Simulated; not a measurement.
# Sr2H3NO6: turned molecular ions

Aim: for Sr2H3NO6, turn its molecular ions at random and compare the relaxed cells.

Method: DFT PBE+D3(BJ), scalar-relativistic, plane waves, PAW.

3 further runs of the same task are left out: 3 set aside as unsound or not needed.

## (1) The starting structure

Symmetry: P-62m, No. 189, hexagonal system. The conventional cell has a = 6.629 Å, b = 6.629 Å, c = 3.554 Å, α = 90.00°, β = 90.00°, γ = 120.00°. Sr (site symmetry -6) is surrounded by 9 O at 2.63 to 2.81 Å and 6 H at 2.90 Å. H (site symmetry m2m) is surrounded by 1 O at 0.97 Å. N (site symmetry -62m) has 3 O at 1.26 Å as nearest neighbours. O (site symmetry m2m) is surrounded by 1 N at 1.26 Å. Around O (site symmetry m2m) lie 1 H at 0.97 Å.

As a file:

```cif
data_structure
_symmetry_space_group_name_H-M 'P 1'
_symmetry_Int_Tables_number 1
_cell_length_a 6.6295
_cell_length_b 6.6295
_cell_length_c 3.5537
_cell_angle_alpha 90.000
_cell_angle_beta 90.000
_cell_angle_gamma 120.000
_cell_volume 135.26
loop_
_atom_site_label
_atom_site_type_symbol
_atom_site_fract_x
_atom_site_fract_y
_atom_site_fract_z
_atom_site_occupancy
Sr1 Sr 0.66667 0.33333 0.00000 1
Sr2 Sr 0.33333 0.66667 0.00000 1
H1 H 0.30812 0.30812 0.50000 1
H2 H 0.00000 0.69188 0.50000 1
H3 H 0.69188 0.00000 0.50000 1
N1 N 0.00000 0.00000 0.00000 1
O1 O 0.00000 0.19023 0.00000 1
O2 O 0.19023 0.00000 0.00000 1
O3 O 0.80977 0.80977 0.00000 1
O4 O 0.45470 0.45470 0.50000 1
O5 O 0.00000 0.54530 0.50000 1
O6 O 0.54530 0.00000 0.50000 1
```

This cell was relaxed beforehand with the same method: volume 11.27 Å³/atom, gap on the mesh 2.89 eV.

Its energy, with the smearing taken to zero, is -10930.1204 eV for the 12-atom cell on a 6×6×6 mesh; differences below count from it.

## (2) Next: one molecular ion turned at random

The turn is drawn at random, with no contact under 1.9 Å.

The cell holds 2 Sr, 3 H, 1 N, 6 O: a = 6.629 Å, b = 6.629 Å, c = 3.554 Å, α = 90.00°, β = 90.00°, γ = 120.00°.

## (3) Quick check of gap, pressure and forces

input.yaml reads:

```yaml
crystal:
  lattice:
    - [6.629463079, 0.0, 0.0]
    - [-3.3147315395, 5.7412834399, 0.0]
    - [0.0, 0.0, 3.5536838655]
  atoms:
    - { symbol: Sr, position: [0.6666666667, 0.3333333333, 0.0] }
    - { symbol: Sr, position: [0.3333333333, 0.6666666667, 0.0] }
    - { symbol: H, position: [0.464107036, 0.438195154, 0.4965379591] }
    - { symbol: H, position: [0.0, 0.691880303, 0.5] }
    - { symbol: H, position: [0.691880303, 0.0, 0.5] }
    - { symbol: "N", position: [0.0, 0.0, 0.0] }
    - { symbol: O, position: [0.0, 0.1902252067, 0.0] }
    - { symbol: O, position: [0.1902252067, 0.0, 0.0] }
    - { symbol: O, position: [0.8097747933, 0.8097747933, 0.0] }
    - { symbol: O, position: [0.2987085249, 0.3246204068, 0.5034620409] }
    - { symbol: O, position: [0.0, 0.5453041362, 0.5] }
    - { symbol: O, position: [0.5453041362, 0.0, 0.5] }
basis:
  ecutwfc: 420
kpoints:
  mp_grid: { grid: [3, 3, 6] }
hamiltonian:
  xc: pbe
  dispersion: d3bj
scf:
  occupations: { method: gaussian, width: 0.1 }
output:
  forces: true
  stress: true
  eigenvalues: true
```

Launch:

```console
$ dft run input.yaml --threads 2 --pin off --max-ram 5120MiB --backend cpu --events-out ev --progress --plain --runs-dir out
```

The log of the run (excerpt; [...] marks lines left out):

```text
Warning: RAYON_NUM_THREADS=2 ignored (pool sized by the plan → 2); use --threads N
[...]
Pseudopotentials: kind: paw
Pseudopotential: Sr, paw, valence charge 10, recommended cutoff 420 eV (normal), Sr.paw
Pseudopotential: H, paw, valence charge 1, recommended cutoff 420 eV (normal), H.paw
Pseudopotential: N, paw, valence charge 5, recommended cutoff 420 eV (normal), N.paw
Pseudopotential: O, paw, valence charge 6, recommended cutoff 420 eV (normal), O.paw
Functional definition: PBE
[...]
Crystal: 12 atoms, lattice volume = 135.259 Å³
Basis set: ecut = 420 eV, 2627 PW (Γ), exchange–correlation on 90×90×48 points (8 copies of the dense FFT grid, shifted against one another)
[...]
E sigma→0 (E₀):  -10927.634467 eV
Fermi energy:    6.490097 eV
[...]
--- Forces (eV/Å), atoms counted from 1 ---
  atom   1  Sr     0.28854763    -1.01465356    -0.01792468
  atom   2  Sr    -0.82361548    -0.67347755    -0.00574399
  atom   3  H      0.39069445     0.45215588    -0.02007244
  atom   4  H      0.01068377     0.22515839    -0.00001666
  atom   5  H      0.16627348     0.13828069     0.00003416
  atom   6  N      1.23513636     2.48095662     0.00172980
  atom   7  O     -0.59032291    -1.38761910     0.02036645
  atom   8  O     -0.64590352    -0.89766508     0.02047863
[...]
--- Stress (GPa, compression-positive) ---
       -0.863575      -1.121070      -0.082433
       -1.121071      -3.271050      -0.078974
       -0.082433      -0.078974       4.659572
  P = ⅓ Tr σ = 0.1750 GPa (1.750 kbar)
--- Band table (eV; the first three rows and the last of 28) ---
[...]
```

Wall time 7.3 s (2 threads of Arm Neoverse V2, shared host); peak memory 0.41 GiB.

The probe gives pressure 0.2 GPa, largest force 2.88 eV/Å, gap on this mesh 2.66 eV. Stress or forces are large, so a loose relaxation on a coarse mesh comes first.

## (4) Coarse relaxation

input.yaml: that of step 3 with these lines changed.

```diff
@@ -31 +31,6 @@
   eigenvalues: true
+relax:
+  adjacent_minimum: "off"
+  f_tol: 0.052
+  max_steps: 70
+  cell: { stress_tol: 0.4 }
```

Launch:

```console
$ dft run input.yaml --threads 2 --pin off --max-ram 5120MiB --backend cpu --events-out ev --progress --plain --runs-dir out
```

The log of the run (excerpt; [...] marks lines left out):

```text
Warning: RAYON_NUM_THREADS=2 ignored (pool sized by the plan → 2); use --threads N
[...]
[... 5 set-up lines as earlier in the session ...]
[...]
relax step   6: F+E_penalty+E_count = -10929.96228545 eV  Δ(F+E_penalty+E_count) = -1.585e-1 eV  max|allowed force component| = 3.475e-1 eV/Å  Δτ_max = 0.2000 Å  P = +0.171 GPa  Ω = 135.891 Å³  energy of the carried Pulay correction = -2.650e-3 eV  (8 SCF iters, dr2 threshold 1.20e-6 eV, accepted)
[...]
SCF iter   2: F=—  HF=-10929.980827 eV  |F-HF|=—  |Δ(HF+E_count)|=   2.83e-3  Δρ=6.26e-3  dr2=1.31e-2  ethr=7.60e-5  ⟨swp⟩=2.0  Hψ=1349  notcnv=0
```

## (5) More of the same log: one molecular ion turned at random, relaxed

Output, continued:

```text
SCF iter   3: F=—  HF=-10929.982024 eV  |F-HF|=—  |Δ(HF+E_count)|=   1.20e-3  Δρ=2.18e-3  dr2=5.40e-3  ethr=2.04e-5  ⟨swp⟩=2.0  Hψ=2015  notcnv=0
SCF iter   4: F=—  HF=-10929.980977 eV  |F-HF|=—  |Δ(HF+E_count)|=   1.05e-3  Δρ=4.14e-4  dr2=1.76e-4  ethr=8.44e-6  ⟨swp⟩=2.0  Hψ=2013  notcnv=0
SCF iter   5: F=—  HF=-10929.980806 eV  |F-HF|=—  |Δ(HF+E_count)|=   1.71e-4  Δρ=2.96e-4  dr2=1.10e-4  ethr=2.75e-7  ⟨swp⟩=2.0  Hψ=2072  notcnv=0
SCF iter   6: F=—  HF=-10929.980799 eV  |F-HF|=—  |Δ(HF+E_count)|=   7.71e-6  Δρ=6.33e-5  dr2=4.08e-6  ethr=1.72e-7  ⟨swp⟩=2.0  Hψ=2016  notcnv=0
SCF iter   7: F=-10929.980800 eV  HF=-10929.980801 eV  |F-HF|=2.86e-7  |Δ(HF+E_count)|=   2.03e-6  Δρ=2.48e-5  dr2=7.96e-7  ethr=1.87e-9  ⟨swp⟩=12.2  Hψ=7657  notcnv=0
SCF 7 converged in 7 iterations: F = -10929.980800 eV  dr2 = 7.96e-7
relax step   7: F+E_penalty+E_count = -10929.98080025 eV  Δ(F+E_penalty+E_count) = -1.851e-2 eV  max|allowed force component| = 1.432e-1 eV/Å  Δτ_max = 0.0798 Å  P = -0.282 GPa  Ω = 136.688 Å³  energy of the carried Pulay correction = -5.977e-3 eV  (7 SCF iters, dr2 threshold 1.20e-6 eV, accepted)
Crystal: 12 atoms, lattice volume = 136.625 Å³
Basis set: ecut = 420 eV, 2643 PW (Γ), exchange–correlation on 90×90×48 points (8 copies of the dense FFT grid, shifted against one another)
iter 1 solved again at ethr=9.12e-6 eV; its pass at ethr=3.10e-3 eV (dr2=5.83e-3 eV) is discarded
SCF iter   1: F=—  HF=-10929.983657 eV  |F-HF|=—  |Δ(HF+E_count)|=         —  Δρ=3.73e-3  dr2=5.86e-3  ethr=9.12e-6  ⟨swp⟩=2.9  Hψ=5709  notcnv=0
preconditioner: auto → Resta (q_TF=auto, 2.404 Å⁻¹)  ε∞=3.3  [insulator: Δε(μ)=2.906 eV  Ē_g=16.091 eV  σ=0.100 eV  W_gap=1.00  n_scr=32 (ndim 8)  ℏωp=24.2 eV  f_vac=0.042  D(μ)=0.00/eV (n_scr^D=0)  ε∞_Penn≈3.3]
SCF iter   2: F=—  HF=-10929.982983 eV  |F-HF|=—  |Δ(HF+E_count)|=   6.74e-4  Δρ=1.83e-3  dr2=1.40e-3  ethr=9.12e-6  ⟨swp⟩=2.0  Hψ=1959  notcnv=0
SCF iter   3: F=—  HF=-10929.982946 eV  |F-HF|=—  |Δ(HF+E_count)|=   3.66e-5  Δρ=8.47e-4  dr2=3.71e-4  ethr=2.19e-6  ⟨swp⟩=2.0  Hψ=1675  notcnv=0
SCF iter   4: F=—  HF=-10929.982715 eV  |F-HF|=—  |Δ(HF+E_count)|=   2.31e-4  Δρ=1.40e-4  dr2=2.16e-5  ethr=5.80e-7  ⟨swp⟩=2.0  Hψ=1910  notcnv=0
SCF iter   5: F=—  HF=-10929.982716 eV  |F-HF|=—  |Δ(HF+E_count)|=   7.54e-7  Δρ=7.01e-5  dr2=5.72e-6  ethr=3.37e-8  ⟨swp⟩=2.0  Hψ=2059  notcnv=0
SCF iter   6: F=-10929.982715 eV  HF=-10929.982715 eV  |F-HF|=8.53e-8  |Δ(HF+E_count)|=   3.20e-7  Δρ=1.89e-5  dr2=4.93e-7  ethr=1.87e-9  ⟨swp⟩=10.6  Hψ=8044  notcnv=0
SCF 8 converged in 6 iterations: F = -10929.982715 eV  dr2 = 4.93e-7
relax step   8: F+E_penalty+E_count = -10929.98271545 eV  Δ(F+E_penalty+E_count) = -1.915e-3 eV  max|allowed force component| = 1.033e-1 eV/Å  Δτ_max = 0.0217 Å  P = +0.029 GPa  Ω = 136.625 Å³  energy of the carried Pulay correction = -5.713e-3 eV  (6 SCF iters, dr2 threshold 1.20e-6 eV, accepted)
Crystal: 12 atoms, lattice volume = 136.342 Å³
iter 1 solved again at ethr=1.69e-5 eV; its pass at ethr=3.10e-3 eV (dr2=1.08e-2 eV) is discarded
SCF iter   1: F=—  HF=-10929.982763 eV  |F-HF|=—  |Δ(HF+E_count)|=         —  Δρ=5.61e-3  dr2=1.06e-2  ethr=1.69e-5  ⟨swp⟩=2.6  Hψ=5375  notcnv=0
preconditioner: auto → Resta (q_TF=auto, 2.405 Å⁻¹)  ε∞=3.3  [insulator: Δε(μ)=2.922 eV  Ē_g=16.085 eV  σ=0.100 eV  W_gap=1.00  n_scr=32 (ndim 8)  ℏωp=24.2 eV  f_vac=0.042  D(μ)=0.00/eV (n_scr^D=0)  ε∞_Penn≈3.3]
SCF iter   2: F=—  HF=-10929.982906 eV  |F-HF|=—  |Δ(HF+E_count)|=   1.42e-4  Δρ=2.86e-3  dr2=2.78e-3  ethr=1.65e-5  ⟨swp⟩=2.0  Hψ=1455  notcnv=0
SCF iter   3: F=—  HF=-10929.983241 eV  |F-HF|=—  |Δ(HF+E_count)|=   3.35e-4  Δρ=1.29e-3  dr2=8.57e-4  ethr=4.35e-6  ⟨swp⟩=2.0  Hψ=1816  notcnv=0
SCF iter   4: F=—  HF=-10929.983295 eV  |F-HF|=—  |Δ(HF+E_count)|=   5.36e-5  Δρ=1.35e-4  dr2=2.72e-5  ethr=1.34e-6  ⟨swp⟩=2.2  Hψ=1734  notcnv=0
SCF iter   5: F=—  HF=-10929.983097 eV  |F-HF|=—  |Δ(HF+E_count)|=   1.97e-4  Δρ=4.58e-5  dr2=3.23e-6  ethr=4.24e-8  ⟨swp⟩=2.1  Hψ=1979  notcnv=0
SCF iter   6: F=—  HF=-10929.983099 eV  |F-HF|=—  |Δ(HF+E_count)|=   1.51e-6  Δρ=3.28e-5  dr2=1.18e-6  ethr=1.04e-9  ⟨swp⟩=13.5  Hψ=8194  notcnv=0
SCF iter   7: F=-10929.983099 eV  HF=-10929.983099 eV  |F-HF|=9.88e-8  |Δ(HF+E_count)|=   1.21e-7  Δρ=1.23e-5  dr2=1.64e-7  ethr=1.04e-9  ⟨swp⟩=7.0  Hψ=5321  notcnv=0
SCF 9 converged in 7 iterations: F = -10929.983099 eV  dr2 = 1.64e-7
relax step   9: F+E_penalty+E_count = -10929.98309872 eV  Δ(F+E_penalty+E_count) = -3.833e-4 eV  max|allowed force component| = 7.648e-2 eV/Å  Δτ_max = 0.0487 Å  P = +0.025 GPa  Ω = 136.342 Å³  energy of the carried Pulay correction = -4.534e-3 eV  (7 SCF iters, dr2 threshold 6.67e-7 eV, rejected (line search))
Crystal: 12 atoms, lattice volume = 136.533 Å³
iter 1 solved again at ethr=5.12e-6 eV; its pass at ethr=3.10e-3 eV (dr2=3.28e-3 eV) is discarded
SCF iter   1: F=—  HF=-10929.984731 eV  |F-HF|=—  |Δ(HF+E_count)|=         —  Δρ=2.63e-3  dr2=3.21e-3  ethr=5.12e-6  ⟨swp⟩=3.6  Hψ=5940  notcnv=0
preconditioner: auto → Resta (q_TF=auto, 2.405 Å⁻¹)  ε∞=3.3  [insulator: Δε(μ)=2.881 eV  Ē_g=16.092 eV  σ=0.100 eV  W_gap=1.00  n_scr=32 (ndim 8)  ℏωp=24.2 eV  f_vac=0.042  D(μ)=0.00/eV (n_scr^D=0)  ε∞_Penn≈3.3]
SCF iter   2: F=—  HF=-10929.984577 eV  |F-HF|=—  |Δ(HF+E_count)|=   1.54e-4  Δρ=1.35e-3  dr2=7.69e-4  ethr=5.02e-6  ⟨swp⟩=2.1  Hψ=1580  notcnv=0
SCF iter   3: F=—  HF=-10929.984622 eV  |F-HF|=—  |Δ(HF+E_count)|=   4.54e-5  Δρ=6.35e-4  dr2=2.43e-4  ethr=1.20e-6  ⟨swp⟩=2.0  Hψ=1956  notcnv=0
SCF iter   4: F=—  HF=-10929.984632 eV  |F-HF|=—  |Δ(HF+E_count)|=   9.42e-6  Δρ=9.01e-5  dr2=1.07e-5  ethr=3.79e-7  ⟨swp⟩=2.3  Hψ=1824  notcnv=0
SCF iter   5: F=—  HF=-10929.984419 eV  |F-HF|=—  |Δ(HF+E_count)|=   2.13e-4  Δρ=5.12e-5  dr2=3.26e-6  ethr=1.67e-8  ⟨swp⟩=2.1  Hψ=2034  notcnv=0
SCF iter   6: F=—  HF=-10929.984420 eV  |F-HF|=—  |Δ(HF+E_count)|=   1.03e-6  Δρ=1.92e-5  dr2=4.39e-7  ethr=5.10e-9  ⟨swp⟩=2.0  Hψ=1978  notcnv=0
SCF iter   7: F=—  HF=-10929.984420 eV  |F-HF|=—  |Δ(HF+E_count)|=   1.44e-7  Δρ=3.90e-6  dr2=2.35e-8  ethr=6.86e-10  ⟨swp⟩=2.0  Hψ=1914  notcnv=0
SCF iter   8: F=-10929.984420 eV  HF=-10929.984420 eV  |F-HF|=4.51e-10  |Δ(HF+E_count)|=   1.76e-8  Δρ=1.57e-6  dr2=2.97e-9  ethr=1.20e-11  ⟨swp⟩=12.5  Hψ=7322  notcnv=0
SCF 10 converged in 8 iterations: F = -10929.984420 eV  dr2 = 2.97e-9
relax step  10: F+E_penalty+E_count = -10929.98441996 eV  Δ(F+E_penalty+E_count) = -1.705e-3 eV  max|allowed force component| = 4.249e-2 eV/Å  Δτ_max = 0.0244 Å  P = +0.021 GPa  Ω = 136.533 Å³  energy of the carried Pulay correction = -5.331e-3 eV  (8 SCF iters, accepted)
Initial wavefunctions: pseudopotential atomic-orbital guess (no wavefunctions were taken with the density)
iter 1 solved again at ethr=7.79e-7 eV; its pass at ethr=3.10e-3 eV (dr2=4.99e-4 eV) is discarded
SCF iter   1: F=—  HF=-10929.989191 eV  |F-HF|=—  |Δ(HF+E_count)|=         —  Δρ=1.23e-4  dr2=1.55e-6  ethr=7.79e-7  ⟨swp⟩=4.4  Hψ=10275  notcnv=0
preconditioner: auto → Resta (q_TF=auto, 2.405 Å⁻¹)  ε∞=3.3  [insulator: Δε(μ)=2.905 eV  Ē_g=16.088 eV  σ=0.100 eV  W_gap=1.00  n_scr=32 (ndim 8)  ℏωp=24.2 eV  f_vac=0.042  D(μ)=0.00/eV (n_scr^D=0)  ε∞_Penn≈3.3]
SCF iter   2: F=—  HF=-10929.989162 eV  |F-HF|=—  |Δ(HF+E_count)|=   2.93e-5  Δρ=6.09e-5  dr2=4.20e-7  ethr=2.42e-9  ⟨swp⟩=3.4  Hψ=2714  notcnv=0
SCF iter   3: F=—  HF=-10929.989221 eV  |F-HF|=—  |Δ(HF+E_count)|=   5.93e-5  Δρ=1.98e-5  dr2=6.67e-8  ethr=6.56e-10  ⟨swp⟩=2.0  Hψ=1733  notcnv=0
SCF iter   4: F=-10929.989227 eV  HF=-10929.989227 eV  |F-HF|=8.86e-9  |Δ(HF+E_count)|=   5.60e-6  Δρ=1.88e-6  dr2=2.25e-9  ethr=1.20e-11  ⟨swp⟩=8.6  Hψ=6868  notcnv=0
SCF 11 converged in 4 iterations: F = -10929.989227 eV  dr2 = 2.25e-9
relax step  11: F+E_penalty+E_count = -10929.98922668 eV  Δ(F+E_penalty+E_count) = -4.807e-3 eV  max|allowed force component| = 4.254e-2 eV/Å  Δτ_max = 0.0000 Å  P = +0.084 GPa  Ω = 136.533 Å³  stress off target by 1.64e-1 GPa  SCF on the basis re-selected at this cell (its energy is not comparable with the rows above)  (4 SCF iters)
basis re-selected at this cell: Δ(F+E_penalty+E_count) = -4.807e-3 eV, ΔP = +0.063 GPa vs the last step (what re-selecting the basis moved, of the pressure what is left beyond the Pulay correction that the steps carried, after the strain that the cell walked since its last selection, with what the two solves' SCF thresholds leave and, on support functions, any second-order correction that the steps lacked; it is no measure of the basis error at this ecutwfc). This SCF's stress stands 1.64e-1 GPa from its target on what of the cell is left free (relax.cell.stress_tol is 4.00e-1 GPa) and its largest allowed force component is 4.25e-2 eV/Å (relax.f_tol is 5.20e-2 eV/Å): within both
SCF converged after 4 iterations
Free energy (F): -10929.989227 eV
Harris-Foulkes:  -10929.989227 eV  (|F-HF|=8.86e-9)
Internal energy: -10929.989227 eV  (E = F + TS)
E sigma→0 (E₀):  -10929.989227 eV
Fermi energy:    5.732740 eV
--- Per-component energies (eV) ---
  E_band       = -367.622237
  E_kinetic    = 1718.340599
  E_local      = -3961.317889  (includes V_loc(G=0)·N_el)
  E_nonlocal   = 743.813523
  E_hartree    = 1224.159647
  E_xc         = -876.207955
  E_vxc        = -999.602090  (∫ρ·V_xc dr)
  E_paw        = -6466.890762  (= ΣΔE_a)
  E_vpaw       = -317.186934  (= ΣTr[D̂ρ^β])
  E_aug_tail   = 0.010952  (compensation charges beyond the density's cutoff)
  E_ewald      = -3310.468719
  E_disp       = -1.428622  (pairwise vdW)
  E_smearing   = -0.000000  (= −TS)
  E_closure    = -0.000000  (closes the sum)
  Σ components = -10929.989227   (vs F -10929.989227, Δ=0.00e0)
--- Forces (eV/Å), atoms counted from 1 ---
  atom   1  Sr    -0.00410219    -0.00326264    -0.00006928
  atom   2  Sr    -0.00213062    -0.00496499    -0.00018132
  atom   3  H     -0.00139349    -0.00275819     0.00022764
  atom   4  H     -0.00656906    -0.00002367    -0.00006656
  atom   5  H      0.00383177    -0.00540346    -0.00026066
  atom   6  N     -0.02911639    -0.04254153     0.00015117
  atom   7  O      0.01366193     0.03215569    -0.00016959
  atom   8  O      0.02145414     0.02398361    -0.00018959
  atom   9  O      0.00343606     0.00131050    -0.00010735
  atom  10  O      0.00187404     0.00257987     0.00008393
  atom  11  O      0.00101018    -0.00136090     0.00032126
  atom  12  O     -0.00203133     0.00025349     0.00026417
  max |Σ_I F_I| component: 7.50e-5 eV/Å
--- Stress (GPa, compression-positive) ---
        0.052488      -0.014911      -0.000309
       -0.014911       0.035103      -0.001105
       -0.000309      -0.001104       0.163675
  P = ⅓ Tr σ = 0.0838 GPa (0.838 kbar)
--- Band table (eV; the first three rows and the last of 28) ---
  k-point 0: bands = ["-27.4724", "-27.4317", "-21.6054", "-16.2209", "-15.9521", "-12.7958", "-12.7587", "-12.6432", "-9.5133", "-9.4731", "-9.2508", "-9.2075", "-9.1676", "-9.1624", "-5.5721", "-3.4566", "-3.3246", "-3.2028", "-0.0856", "0.0088", "0.7567", "2.1510", "2.1663", "2.3354", "2.4256", "2.4960", "3.7466", "3.7684", "3.8002", "4.1405", "4.2315", "4.2800", "7.8300", "9.2569", "10.2536", "11.9331", "12.1619", "12.6278", "12.8708", "13.3408", "13.3990", "13.5158", "13.9193", "13.9577"]
  k-point 1: bands = ["-27.4576", "-27.4190", "-21.5960", "-16.2134", "-15.9421", "-12.7543", "-12.7232", "-12.6775", "-9.4941", "-9.4544", "-9.3488", "-9.2885", "-9.2773", "-9.2077", "-5.5679", "-3.6006", "-3.2997", "-3.1875", "-0.0869", "-0.0136", "0.7574", "2.0166", "2.0381", "2.4939", "2.4986", "2.6321", "3.6304", "3.7182", "3.8399", "3.9074", "4.0414", "4.1384", "7.5985", "9.9305", "10.8828", "12.3426", "12.4435", "12.9679", "12.9899", "13.3609", "13.3813", "13.4439", "13.6696", "13.9311"]
  k-point 2: bands = ["-27.4279", "-27.3932", "-21.5772", "-16.1983", "-15.9219", "-12.9614", "-12.5643", "-12.5085", "-9.6792", "-9.5476", "-9.5128", "-9.3986", "-9.3925", "-9.1374", "-5.5634", "-3.8695", "-3.2488", "-3.1560", "-0.1041", "-0.1039", "0.7762", "1.8285", "1.9021", "2.4389", "2.5134", "3.2571", "3.3377", "3.5289", "3.6151", "3.8065", "3.8439", "3.8768", "7.3037", "11.2376", "12.1732", "12.2953", "12.4751", "12.9662", "13.1560", "13.2975", "13.3104", "13.8051", "14.2572", "14.3762"]
  k-point 27: bands = ["-27.4498", "-27.4267", "-21.5975", "-16.2087", "-15.9452", "-12.8296", "-12.7052", "-12.5967", "-9.5421", "-9.4692", "-9.4304", "-9.3226", "-9.1904", "-9.1580", "-5.5028", "-3.6122", "-3.3220", "-3.2717", "-0.0005", "0.2534", "0.6299", "1.8373", "2.0130", "2.3709", "2.4460", "2.9315", "3.5490", "3.6796", "3.7915", "3.8784", "4.0079", "4.1680", "7.6387", "10.4613", "11.3469", "11.8318", "12.0224", "12.3586", "12.8325", "13.1265", "13.3009", "13.5262", "13.9232", "14.1738"]
--- Relaxed structure (10 steps of the walk, 9 accepted, 1 SCFs on fresh bases) ---
  F+E_penalty+E_count = -10929.98922668 eV   max|allowed force component| = 4.254e-2 eV/Å   (the final SCF, on the basis selected at the relaxed cell)
  cell:  # Å, volume = 136.5332 Å³
    - [6.669290643981563, -0.013372696866377161, 0.0007403930067228307]
    - [-3.3462264171942433, 5.76951204698091, 0.0007760001983814822]
    - [0.0003968832242922514, 0.0007094617028251086, 3.552424494570785]
  atoms:
    - { symbol: Sr, position: [0.623676864337822, 0.2887293829309903, 1.7125314296870915e-5] }
    - { symbol: Sr, position: [0.2887802878774476, 0.6236351228658552, 2.3828546253068728e-5] }
    - { symbol: H, position: [0.6039596662343844, 0.6039213906066963, 0.4998097095983058] }
    - { symbol: H, position: [-0.030725685316601636, 0.6601978371998408, 0.5000932465389909] }
    - { symbol: H, position: [0.6601512685584224, -0.03080213205234644, 0.5002442704982288] }
    - { symbol: N, position: [-0.01724588872313494, -0.017211849458742542, -2.9120107176197248e-5] }
    - { symbol: O, position: [-0.01994267665548121, 0.169410894557028, 0.0002520352186711483] }
    - { symbol: O, position: [0.16944336543778304, -0.01977156691534932, 0.0004447217153986399] }
    - { symbol: O, position: [0.7913329346035136, 0.7913476194864082, -0.0007538356865598379] }
    - { symbol: O, position: [0.45742355203597324, 0.45740448131651174, 0.4999126942397826] }
    - { symbol: O, position: [-0.037840736477169595, 0.5110263279421287, 0.49998325236689506] }
    - { symbol: O, position: [0.5109870481870409, -0.03788750847902044, 0.5000020717569131] }
```

Wall time 1.7 min (2 threads of Arm Neoverse V2, shared host); peak memory 0.45 GiB.

Relaxation path:

```tsv
step	energy from step 1 (eV/cell)	largest force component (eV/Å)	pressure (GPa)	volume (Å³)
1	0.0000	2.5136	0.17	135.26
2	-0.9431	1.4491	-0.10	135.46
3	-1.5103	0.8895	0.17	134.61
4	-1.8786	0.7713	-0.03	134.73
5	-2.1693	0.7468	0.78	133.22
6	-2.3278	0.3475	0.17	135.89
7	-2.3463	0.1432	-0.28	136.69
8	-2.3482	0.1033	0.03	136.63
9x	-2.3486	0.0765	0.03	136.34
10	-2.3500	0.0425	0.02	136.53
11	-2.3548	0.0425	0.08	136.53
```

Step 1 is the start. Step 11 repeats the geometry before on a plane-wave basis chosen anew for that cell, so the energy can jump there without any move; the table keeps such jumps. 1 step was tried and not accepted (marked x).

| input's cell | before | after | change |
| --- | --- | --- | --- |
| a (Å) | 6.629 | 6.669 | +0.6 % |
| b (Å) | 6.629 | 6.670 | +0.6 % |
| c (Å) | 3.554 | 3.552 | -0.0 % |
| α (°) | 90.00 | 89.99 | -0.01° |
| β (°) | 90.00 | 89.99 | -0.01° |
| γ (°) | 120.00 | 120.23 | +0.23° |
| volume (Å³/atom) | 11.27 | 11.38 | +0.9 % |

Largest move: H3, 1.03 Å, apart from the change of the cell.

(Part 1 of 2 ends here.)
